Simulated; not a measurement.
**TaN: field gradients as cell or settings change**

Aim: follow the field gradients at the nuclei of TaN through further changes. The cell is a COD entry. Its positions were relaxed in an earlier run. Planned: z stretched by -3 %, ions relaxed; z stretched by -2 %, ions relaxed; z stretched by -1 %, ions relaxed; z stretched by +1 %, ions relaxed.

Computed with an electronic-structure code (DFT, PBE, plane-wave PAW, default files, scalar-relativistic, frozen cores, unless a step's input says otherwise).

### 1 The system as given

Symmetry: P-6m2, No. 187, hexagonal system. The conventional cell has a = 2.938 Å, b = 2.938 Å, c = 2.883 Å, α = 90.00°, β = 90.00°, γ = 120.00°. Ta (site symmetry -6m2) has 6 N at 2.23 Å as nearest neighbours. N (site symmetry -6m2) is surrounded by 6 Ta at 2.23 Å.

As a file:

```cif
data_structure
_symmetry_space_group_name_H-M 'P-6m2'
_symmetry_Int_Tables_number 187
_cell_length_a 2.9380
_cell_length_b 2.9380
_cell_length_c 2.8830
_cell_angle_alpha 90.000
_cell_angle_beta 90.000
_cell_angle_gamma 120.000
_cell_volume 21.55
loop_
_atom_site_label
_atom_site_type_symbol
_atom_site_symmetry_multiplicity
_atom_site_Wyckoff_symbol
_atom_site_fract_x
_atom_site_fract_y
_atom_site_fract_z
_atom_site_occupancy
Ta1 Ta 1 b 0.00000 0.00000 0.50000 1
N1 N 1 e 0.66667 0.33333 0.00000 1
```

The earlier run gave: no gap over 0.1 eV on the mesh, largest force 0.000 eV/Å, pressure 4.7 GPa.

Site by site (atoms counted from 1):

```tsv
site	atoms	first shell	V_zz (10²¹ V/m²)	η	C_Q (MHz)
Ta	1	6 N at 2.23 Å	3.33	0.00	255 (¹⁸¹Ta)
N	2	6 Ta at 2.23 Å	0.12	0.00	0.060 (¹⁴N)
```

V_zz is the principal component of the electric field gradient with the largest magnitude, η = (V_xx − V_yy)/V_zz and C_Q = eQV_zz/h. Nuclear quadrupole moments: year-2017 set (Pyykkö).

### 2 Z stretched by -3 %, ions relaxed

File input.yaml:

```yaml
crystal:
  lattice:
    - [2.9379988584, 0.0, 0.0]
    - [-1.4689994292, 2.5443816477, 0.0]
    - [0.0, 0.0, 2.79651]
  atoms:
    - { symbol: Ta, position: [0.3333333333, 0.6666666667, 0.5], spin: 2.0 }
    - { symbol: "N", position: [0.0, 0.0, 0.0] }
magnetization:
  spin_polarized: true
kpoints:
  mp_grid: { grid: [18, 18, 16] }
scf:
  occupations: { method: fermi_dirac, width: 0.05 }
hamiltonian:
  xc: pbe
  pseudopotentials: { kind: paw, frozen_core: stored }
output:
  forces: true
  stress: true
  populations: true
  efg: { quadrupole_moments_barn: { Ta: 3.17, "N": 0.02044 } }
relax:
  f_tol: 0.02
  max_steps: 60
```

On the command line:

```console
dft run input.yaml --threads 1 --pin off --max-ram 3072MiB --backend cpu --events-out ev --progress --plain --runs-dir out
```

What it wrote:

```text
Warning: output.stress: scf.convergence.dr2_threshold = 1e-7 eV (the SCF's general default) is looser than the 2e-10 eV advised for a printed stress (1e-10 eV for each atom of the cell: 2). What an SCF threshold leaves in a stress goes as its square root, and in the free energy as the threshold itself, and one threshold admits the most on a small cell: of the crystals measured, under no hybrid functional and no lock of the moments, on runs that ended without the residual-converged pass, on stresses that held no estimate of that error, the worst erred by over 100 MPa in a component at 1e-7 eV an atom and by under 5 at 1e-10. Every solve of this run answers to scf.convergence.dr2_threshold, and the tensor of one is reported: a single SCF on the reported geometry and on this run's grids (its basis.xc_grid and basis.ecutrho_ratio typed), with scf.convergence.dr2_threshold at 2e-10 eV or tighter, prints it and tightens no other solve. Else set scf.convergence.dr2_threshold to 2e-10 eV or tighter. The threshold is an SCF's pass mark: one that does not reach it within its budget of iterations ends unconverged, or closes short of it on a stop that the run arms, and scf.convergence.dr2_threshold's page says what that costs each kind of run
Warning: RAYON_NUM_THREADS=1 ignored (pool sized by the plan → 1); use --threads N
Ta: output.efg is read without spin–orbit coupling, which moves field gradients at and beside such atoms by some per cent and up to a factor of two; PAW files take it under magnetization.noncollinear and magnetization.spin_orbit
Engine: dft, x86_64-unknown-linux-gnu
Pseudopotentials: kind: paw
Pseudopotential: Ta, paw, valence charge 13, recommended cutoff 420 eV (normal), Ta.paw
Pseudopotential: N, paw, valence charge 5, recommended cutoff 420 eV (normal), N.paw
Functional definition: PBE
  parameter kappa = 0.804
  parameter beta = 0.06672455060314922
  exchange = pbe_x(kappa = kappa, mu = beta*pi^2/3)
  correlation = pbe_c(beta = beta)
Crystal: 2 atoms, lattice volume = 20.905 Å³
Basis set: ecut = 420 eV, 405 PW (Γ), exchange–correlation on 40×40×40 points (8 copies of the dense FFT grid, shifted against one another)
Bands: 14, of which v1, the nominal top of the filled ones, is band 9 counted from 1 (8 counted from 0)
Symmetry: 12 space group operations
Space group: P-6m2 (ITA 187), of the structure as read, at distance tolerance 2.8e-5 Å
Magnetic group: BNS 187.209 (UNI 1439), of the structure as read, at distance tolerance 2.8e-5 Å
k-points: 333 of 5184 (time reversal used)
Non-local potential: Ta, projectors of the file, l = 0: 3, l = 1: 2, l = 2: 2, l = 3: 1
Non-local potential: N, projectors of the file, l = 0: 2, l = 1: 2, l = 2: 1
PAW form: soft (Blöchl's): semilocal exchange-correlation on the pseudo side does not see the compensation charge
PAW one-centre angular grid: Ta, 590 points (default); XC on 64 Gauss nodes
PAW one-centre angular grid: N, 110 points (default); XC on 64 Gauss nodes
Initial density: superposition of atomic densities (chi_scale 0.1, normalization cell, long waves kept (reshape's long-wave potential 0.00 eV rms))
Starting moments: Σ|m| = 2 μB on 1 of 2 sites
Initial wavefunctions: pseudopotential atomic-orbital guess
Functional: x = pbe(κ = 0.804, μ = 0.2195149727645171), c = pbe(β = 0.06672455060314922)
iter 1 solved again at ethr=2.72e-3 eV; its pass at ethr=3.10e-3 eV (dr2=4.89e-1 eV) is discarded
SCF iter   1: F=—  HF=-10317.091581 eV  |F-HF|=—  |Δ(HF+E_count)|=         —  Δρ=5.87e-2 (↑5.87e-2 ↓5.67e-2)  dr2=4.90e-1  dr2_m=4.86e-1  M=0.226 μB ∫|m|=0.566 μB  β_m=0.30  ethr=2.72e-3  ⟨swp⟩=1.0  Hψ=61279  notcnv=0
Mixer restart at iter 1: flushing history
preconditioner: auto → none  [metal: Δε(μ)=0.013 eV  Ē_g=12.738 eV  σ=0.050 eV  W_gap=0.06  n_scr=8 (ndim 8)  ℏωp=25.7 eV  f_vac=0.000  D(μ)=0.58/eV (n_scr^D=2)  sad-step TF]
SCF iter   2: F=—  HF=-10317.569004 eV  |F-HF|=—  |Δ(HF+E_count)|=   4.77e-1  Δρ=4.43e-2 (↑4.43e-2 ↓4.13e-2)  dr2=1.88e-1  dr2_m=2.75e-1  M=0.131 μB ∫|m|=0.437 μB  β_m=0.64  ethr=2.72e-3  ⟨swp⟩=2.0  Hψ=11834  notcnv=0
SCF iter   3: F=—  HF=-10318.442173 eV  |F-HF|=—  |Δ(HF+E_count)|=         —  Δρ=1.85e-2 (↑1.85e-2 ↓6.40e-3)  dr2=6.08e-2  dr2_m=2.37e-2  M=0.003 μB ∫|m|=0.062 μB  β_m=0.64  ethr=1.04e-3  ⟨swp⟩=2.2  Hψ=16562  notcnv=0  defer=280
Mixer restart at iter 3: flushing history
SCF iter   4: F=—  HF=-10318.451357 eV  |F-HF|=—  |Δ(HF+E_count)|=   9.18e-3  Δρ=9.22e-3 (↑3.19e-3 ↓9.22e-3)  dr2=1.35e-2  dr2_m=5.18e-3  M=0.001 μB ∫|m|=0.032 μB  β_m=0.60  ethr=3.38e-4  ⟨swp⟩=2.7  Hψ=18766  notcnv=0  defer=556
SCF iter   5: F=—  HF=-10318.448332 eV  |F-HF|=—  |Δ(HF+E_count)|=   3.02e-3  Δρ=3.91e-3 (↑3.91e-3 ↓2.68e-3)  dr2=6.39e-4  dr2_m=2.01e-3  M=0.001 μB ∫|m|=0.021 μB  β_m=0.73  ethr=7.49e-5  ⟨swp⟩=2.3  Hψ=17603  notcnv=0  defer=563
SCF iter   6: F=—  HF=-10318.448961 eV  |F-HF|=—  |Δ(HF+E_count)|=   6.29e-4  Δρ=1.07e-3 (↑1.07e-3 ↓7.55e-4)  dr2=4.01e-5  dr2_m=1.55e-4  M=0.000 μB ∫|m|=0.006 μB  β_m=0.84  ethr=3.55e-6  ⟨swp⟩=2.0  Hψ=13612  notcnv=0  defer=560
SCF iter   7: F=—  HF=-10318.449009 eV  |F-HF|=—  |Δ(HF+E_count)|=   4.80e-5  Δρ=1.42e-4 (↑1.42e-4 ↓1.12e-4)  dr2=1.43e-6  dr2_m=2.85e-6  M=0.000 μB ∫|m|=0.001 μB  β_m=0.78  ethr=2.23e-7  ⟨swp⟩=2.2  Hψ=14124  notcnv=0  defer=560
SCF iter   8: F=—  HF=-10318.449010 eV  |F-HF|=—  |Δ(HF+E_count)|=   9.80e-7  Δρ=1.03e-5 (↑8.43e-6 ↓1.03e-5)  dr2=6.08e-9  dr2_m=1.52e-8  M=-0.000 μB ∫|m|=0.000 μB  β_m=0.88  ethr=7.97e-9  ⟨swp⟩=2.4  Hψ=15630  notcnv=0  defer=560
SCF iter   9: F=—  HF=-10318.449010 eV  |F-HF|=—  |Δ(HF+E_count)|=   1.33e-8  Δρ=1.61e-6 (↑1.61e-6 ↓1.18e-6)  dr2=6.47e-10  dr2_m=2.51e-10  M=-0.000 μB ∫|m|=0.000 μB  β_m=0.94  ethr=3.38e-11  ⟨swp⟩=2.5  Hψ=16109  notcnv=0  defer=560
SCF iter  10: F=—  HF=-10318.449010 eV  |F-HF|=—  |Δ(HF+E_count)|=  6.18e-10  Δρ=2.52e-7 (↑2.52e-7 ↓1.40e-7)  dr2=1.33e-11  dr2_m=4.68e-12  M=-0.000 μB ∫|m|=0.000 μB  β_m=0.92  ethr=3.59e-12  ⟨swp⟩=2.7  Hψ=14544  notcnv=0  defer=560
SCF iter  11: F=-10318.449010 eV  HF=-10318.449010 eV  |F-HF|=1.09e-11  |Δ(HF+E_count)|=  1.09e-11  Δρ=7.17e-8 (↑6.08e-8 ↓7.17e-8)  dr2=2.83e-12  dr2_m=2.20e-13  M=-0.000 μB ∫|m|=0.000 μB  ethr=1.00e-12  ⟨swp⟩=1.0  Hψ=21805  notcnv=0
WARN: the starting moments were not kept: the SCF closed with an absolute magnetisation of 3.4e-7 μB, where they sum to 2 μB in size (1 site). That is at most 0.1 of that sum. Measured as dr2_m measures the in/out step, that magnetisation stands 2.7e-14 eV from none, at or under the dr2_threshold of 1.0e-7 eV: it is no larger than a step whose dr2_m would equal this threshold. The system may hold no moment; this SCF shows only that its start led to no more than that. To try another start: raise the starting moments (crystal.atoms[].spin, magnetization.per_species, magnetization.initial_magnetization, or on a non-collinear deck that types none of these the spinor_matrix: blocks that start its atoms; where the total moment is fixed, keep their sum and leave initial_magnetization as it is; typed ones take the place of any that the run laid by itself, positive ones on a crystal's lanthanoids without a Hubbard term where scf.initial_density.shell_occupations: [] is typed) or, if the notice of its spin-set hold's release reads "site moments contracting" or "site moments show no strong build", lengthen the hold (scf.mixing.spin_hold: { on: { confirm: 4 } }). Each may lead to a state that holds a moment. A second SCF, from the converged charge density, with the starting moments and any scf.initial_density.shell_occupations laid on it anew, would have followed, and was not run: the deck does not ask for one (magnetization.retry_lost_moments is false, the default). To let it run, set magnetization.retry_lost_moments: true and run the deck again, where that key's refused combinations let it; where memory then withholds it, that run's warning says so.
SCF 1 converged in 11 iterations: F = -10318.449010 eV  dr2 = 2.83e-12
relax step   1: F+E_penalty+E_count = -10318.44900990 eV  Δ(F+E_penalty+E_count) = +0.000e0 eV  max|allowed force component| = 7.401e-17 eV/Å  Δτ_max = 0.0000 Å  (11 SCF iters, accepted)
NSCF: frozen V_eff on 333 k-points
the band table was solved once a step of the walk had ended and its energy, with any forces and stress, was formed, with the checks that follow a solve (59172 applications of the Hamiltonian). They found nothing against the state; the energy, forces and stress were not computed again (output.eigenvalues in the input reference)
SCF converged after 11 iterations
Magnetization: -0.0000 μB (9.0000 up, 9.0000 down)
Absolute magnetization: 0.0000 μB (∫|ρ↑−ρ↓|, with the PAW one-centre terms)
Spin contamination: 0.0000 ħ² per cell (⟨S²⟩ above its minimum at these occupations)
Per-site moments (μB) at R_I (Å): [(2.480495857615331e-8, 0.9067868581440658), (-2.14009387716027e-8, 0.9067868581440658)]
Free energy (F): -10318.449010 eV
Harris-Foulkes:  -10318.449010 eV  (|F-HF|=1.09e-11)
Internal energy: -10318.448441 eV  (E = F + TS)
E sigma→0 (E₀):  -10318.448726 eV
Entropy (-TS):   -0.000568 eV (-0.284 meV/atom)
Fermi energy:    20.941970 eV
--- Per-component energies (eV) ---
  E_band       = -40.340619
  E_kinetic    = 502.620313
  E_local      = -585.991267  (includes V_loc(G=0)·N_el)
  E_nonlocal   = 60.318011
  E_hartree    = 199.816728
  E_xc         = -280.890769
  E_vxc        = -283.619235  (∫ρ·V_xc dr)
  E_paw        = -8524.740153  (= ΣΔE_a)
  E_vpaw       = -133.302146  (= ΣTr[D̂ρ^β])
  E_aug_tail   = 0.000246  (compensation charges beyond the density's cutoff)
  E_ewald      = -1689.581550
  E_smearing   = -0.000568  (= −TS)
  E_closure    = 0.000000  (closes the sum)
  Σ components = -10318.449010   (vs F -10318.449010, Δ=0.00e0)
--- Forces (eV/Å), atoms counted from 1 ---
  atom   1  Ta     0.00000000     0.00000000     0.00000000
  atom   2  N      0.00000000     0.00000000     0.00000000
  max |Σ_I F_I| component: 5.92e-16 eV/Å
--- Stress (GPa, compression-positive) ---
        9.588045       0.000000      -0.000000
        0.000000       9.588045      -0.000000
       -0.000000      -0.000000      33.240739
  P = ⅓ Tr σ = 17.4723 GPa (174.723 kbar)
--- PAW observables at the nuclei: V_zz in 10²¹ V/m², potentials from the cell's mean, atoms counted from 1 ---
  atom   1  Ta V_zz =    +0.697923   η = 0.0000   by run symmetry: allowed   C_q = +53.4960 MHz
            electrostatic potential = -14502.228592 V   contact ρ = 8154449.429699 e/Å³   contact ρ_s (e/Å³): all electrons -0.000000, valence -0.000002
  atom   2  N  V_zz =    -0.481688   η = 0.0000   by run symmetry: allowed   C_q = -0.2381 MHz
            electrostatic potential = -530.323075 V   contact ρ = 1413.913170 e/Å³   contact ρ_s (e/Å³): all electrons -0.000000, valence -0.000000
--- Band table (eV; the first three rows and the last of 666) ---
  k-point 0 ↑: bands = ["-47.4099", "-13.6717", "-13.5281", "-13.5281", "2.9149", "15.9872", "15.9872", "16.6542", "18.1598", "23.1153", "24.8355", "24.8355", "25.2125", "25.2125"]
  k-point 1 ↑: bands = ["-47.4071", "-13.7218", "-13.5239", "-13.5239", "3.0044", "16.0225", "16.0225", "16.3897", "18.3724", "23.2660", "24.1263", "24.1263", "25.7550", "25.7550"]
  k-point 2 ↑: bands = ["-47.3991", "-13.8622", "-13.5119", "-13.5119", "3.2630", "15.7377", "16.1236", "16.1236", "18.9288", "23.2317", "23.2317", "23.6682", "26.1415", "26.1415"]
  k-point 332 ↓: bands = ["-47.2514", "-14.5510", "-14.1266", "-14.0474", "4.9611", "12.3645", "14.1672", "17.0555", "20.6754", "25.4972", "26.1890", "28.0697", "28.8227", "31.1558"]
--- Relaxed structure (1 steps of the walk, 1 accepted, 0 SCFs on fresh bases) ---
  F+E_penalty+E_count = -10318.44900990 eV   max|allowed force component| = 7.401e-17 eV/Å
  atoms:
    - { symbol: Ta, position: [0.3333333333333333, 0.6666666666666666, 0.49999999999999994] }
    - { symbol: N, position: [-1.5407439555097887e-33, -2.7755575615628914e-17, 0.0] }
--- Löwdin populations: 2 sites ---
  site symbol       q [e]    m [muB]
     0     Ta     12.2445     0.0000
     1      N      5.6691    -0.0000
  spilling = 0.004801 (of n_electrons = 18.000000)
```

Run time: 77 s. Hardware: 1 thread of Intel Xeon at 2.50GHz (Skylake/Cascade Lake), shared host; peak memory 0.56 GiB.

No atom moved: the forces were under the tolerance from the start.

At the end: no gap over 0.1 eV on the mesh, largest force 0.000 eV/Å, pressure 17.5 GPa.

The printed gradients, by site:

```tsv
site	atoms	first shell	V_zz (10²¹ V/m²)	η	C_Q (MHz)
Ta	1	6 N at 2.20 Å	0.70	0.00	53.5 (¹⁸¹Ta)
N	2	6 Ta at 2.20 Å	-0.48	0.00	-0.238 (¹⁴N)
```

Direction of the V_zz axis (Cartesian unit vector):

```tsv
site	atom	x	y	z
Ta	1	0.00	0.00	1.00
N	2	0.00	0.00	1.00
```

(Continued in part 2 of 2.)
